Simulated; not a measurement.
# LuC2 (Immm): all-electron equation of state

Aim: an all-electron equation of state, for LuC2 (Immm), run from a script.

Computed with an electronic-structure code through its Python package. Level of theory: DFT PBEsol, all-electron LAPW.

### 1 Starting point

Symmetry: Immm, No. 71, orthorhombic system. Conventional cell: a = 3.556 Å, b = 4.674 Å, c = 4.863 Å, α = 90.00°, β = 90.00°, γ = 90.00°. Lu (site symmetry mmm) has 8 C at 2.45 to 2.52 Å as nearest neighbours. C (site symmetry m2m) is surrounded by 1 C at 1.31 Å.

The script holds or builds the structure itself.

### 2 The code

eos_lapw.py reads:

```python
"""E(V) of LuC2 on LAPW."""

from dataclasses import dataclass
import warnings

import dft as az
from ase.eos import EquationOfState
from ase.units import GPa
import numpy as np


@dataclass
class RunConfig:
    width_ev: float = 0.1
    mesh: tuple[int, ...] = (8, 8, 8)


opts = RunConfig()

vectors0 = np.array([
    [-1.77805, 2.33675, 2.43151],
    [1.77805, -2.33675, 2.43151],
    [1.77805, 2.33675, -2.43151],
])
sites = [
    ("Lu", (0.0, 0.0, 0.0)),
    ("C", (0.64021, 0.5, 0.14022)),
    ("C", (0.35979, 0.5, 0.85979)),
]


def crystal_on(cell):
    crystal = az.Crystal(lattice=az.Lattice.of(cell))
    for symbol, position in sites:
        crystal = crystal.atom(symbol, position)
    return crystal

warnings.simplefilter("ignore", az.DeckWarning)

volumes, energies = [], []
for scale in np.linspace(0.94, 1.06, 7):
    cell = vectors0 * scale ** (1 / 3)
    calculation = crystal_on(cell).calculation()
    calculation = calculation.mixing("broyden", preconditioner="local_kerker").functional(az.Functional.PBESOL)
    calculation = calculation.occupations(az.OccupationsMethod.FERMI_DIRAC, width=opts.width_ev)
    calculation = calculation.kpoints(*opts.mesh)
    calculation = calculation.pseudopotentials("all_electron", lapw=True)
    r = calculation.run(threads=1, pin="off").report
    volumes.append(abs(np.linalg.det(cell)) / len(sites))
    energies.append(r["free_energy_ev"] / len(sites))
    print(f"{scale:.3f} {volumes[-1]:9.4f} A^3/atom {energies[-1]:16.5f} eV/atom  (estimated basis error {1000 * r['lapw_basis_errors']['total_ev_per_atom']:.2f} meV/atom)")
v0, e0, bulk = EquationOfState(volumes, energies, eos="birchmurnaghan").fit()
print(f"V0 = {v0:.4f} A^3/atom, B0 = {bulk / GPa:.1f} GPa")
```

### 3 The calls as engine input

The engine receives this input (first run):

```yaml
crystal:
  lattice:
    - [-1.741753080601704, 2.2890478395410883, 2.3818734192029747]
    - [1.741753080601704, -2.2890478395410883, 2.3818734192029747]
    - [1.741753080601704, 2.2890478395410883, -2.3818734192029747]
  atoms:
    - { symbol: Lu, position: [0.0, 0.0, 0.0] }
    - { symbol: C, position: [0.64021, 0.5, 0.14022] }
    - { symbol: C, position: [0.35979, 0.5, 0.85979] }
kpoints:
  mp_grid:
    grid: [8, 8, 8]
hamiltonian:
  xc: pbesol
  pseudopotentials:
    kind: all_electron
    lapw: {}
scf:
  mixing:
    algorithm: broyden
    preconditioner: local_kerker
  occupations:
    method: fermi_dirac
    width: 0.1
```

### 4 Running it

Started as:

```
$ python eos_lapw.py
```

Standard output:

```text
0.940   12.6619 A^3/atom    -132729.20919 eV/atom  (estimated basis error 0.15 meV/atom)
0.960   12.9313 A^3/atom    -132729.21490 eV/atom  (estimated basis error 0.15 meV/atom)
0.980   13.2007 A^3/atom    -132729.21484 eV/atom  (estimated basis error 0.15 meV/atom)
1.000   13.4701 A^3/atom    -132729.20958 eV/atom  (estimated basis error 0.15 meV/atom)
1.020   13.7395 A^3/atom    -132729.19960 eV/atom  (estimated basis error 0.15 meV/atom)
1.040   14.0089 A^3/atom    -132729.18536 eV/atom  (estimated basis error 0.15 meV/atom)
1.060   14.2783 A^3/atom    -132729.16727 eV/atom  (estimated basis error 0.15 meV/atom)
V0 = 13.0620 A^3/atom, B0 = 158.3 GPa
```

It took 11 min on 1 thread of Arm Neoverse V2, shared host; peak memory 1.2 GiB.

### 5 What changed from run to run

The engine's inputs for some of the other runs:

Run 2, against run 1:

```diff
@@ -3,3 +3,3 @@
-    - [-1.741753080601704, 2.2890478395410883, 2.3818734192029747]
-    - [1.741753080601704, -2.2890478395410883, 2.3818734192029747]
-    - [1.741753080601704, 2.2890478395410883, -2.3818734192029747]
+    - [-1.7540193515053168, 2.30516842587669, 2.3986477283421124]
+    - [1.7540193515053168, -2.30516842587669, 2.3986477283421124]
+    - [1.7540193515053168, 2.30516842587669, -2.3986477283421124]
```

Run 4, against run 1:

```diff
@@ -3,3 +3,3 @@
-    - [-1.741753080601704, 2.2890478395410883, 2.3818734192029747]
-    - [1.741753080601704, -2.2890478395410883, 2.3818734192029747]
-    - [1.741753080601704, 2.2890478395410883, -2.3818734192029747]
+    - [-1.77805, 2.33675, 2.43151]
+    - [1.77805, -2.33675, 2.43151]
+    - [1.77805, 2.33675, -2.43151]
```

Run 5, against run 1:

```diff
@@ -3,3 +3,3 @@
-    - [-1.741753080601704, 2.2890478395410883, 2.3818734192029747]
-    - [1.741753080601704, -2.2890478395410883, 2.3818734192029747]
-    - [1.741753080601704, 2.2890478395410883, -2.3818734192029747]
+    - [-1.7898255087333588, 2.352225616564594, 2.44761318452251]
+    - [1.7898255087333588, -2.352225616564594, 2.44761318452251]
+    - [1.7898255087333588, 2.352225616564594, -2.44761318452251]
```

### 6 The runs side by side

The 7 runs, in the order started:

| run | volume (Å³/atom) | energy from run 2 (meV/atom) | SCF cycles | CPU time (s) |
| --- | --- | --- | --- | --- |
| 1 | 12.662 | 5.70 | 10 | 94 |
| 2 | 12.931 | 0.00 | 10 | 95 |
| 3 | 13.201 | 0.06 | 10 | 95 |
| 4 | 13.470 | 5.32 | 10 | 95 |
| 5 | 13.740 | 15.30 | 10 | 94 |
| 6 | 14.009 | 29.53 | 10 | 95 |
| 7 | 14.278 | 47.62 | 10 | 96 |

Energies are free energies F = E - TS of the smeared occupations. 

### 7 What came out

```
                      quantity           value
                 runs compared               7
               range of energy  47.62 meV/atom
lowest point, volume (Å³/atom)          12.931
      equilibrium volume (fit)   13.06 Å³/atom
            bulk modulus (fit)         158 GPa
```

What this shows: A third-order Birch-Murnaghan fit through the 7 points has its minimum at 13.06 Å³ an atom, 3.0 % below the typed cell, with a bulk modulus of 158 GPa and dB/dP = 3.9. From that minimum the energy rises by 6.4 meV an atom on the compressed side and 48.3 meV on the expanded side. The window is off centre, so dB/dP is rough. Shape and fractional positions are held along the curve, so the bulk modulus is an upper value where they are free to relax. For a metal this k-point mesh is coarse: on a finer one energies can move by several to tens of meV an atom and pressures by half a GPa or more, differences at one mesh by less. The structure comes from a database of computed cells and needn't be a stable or known phase.
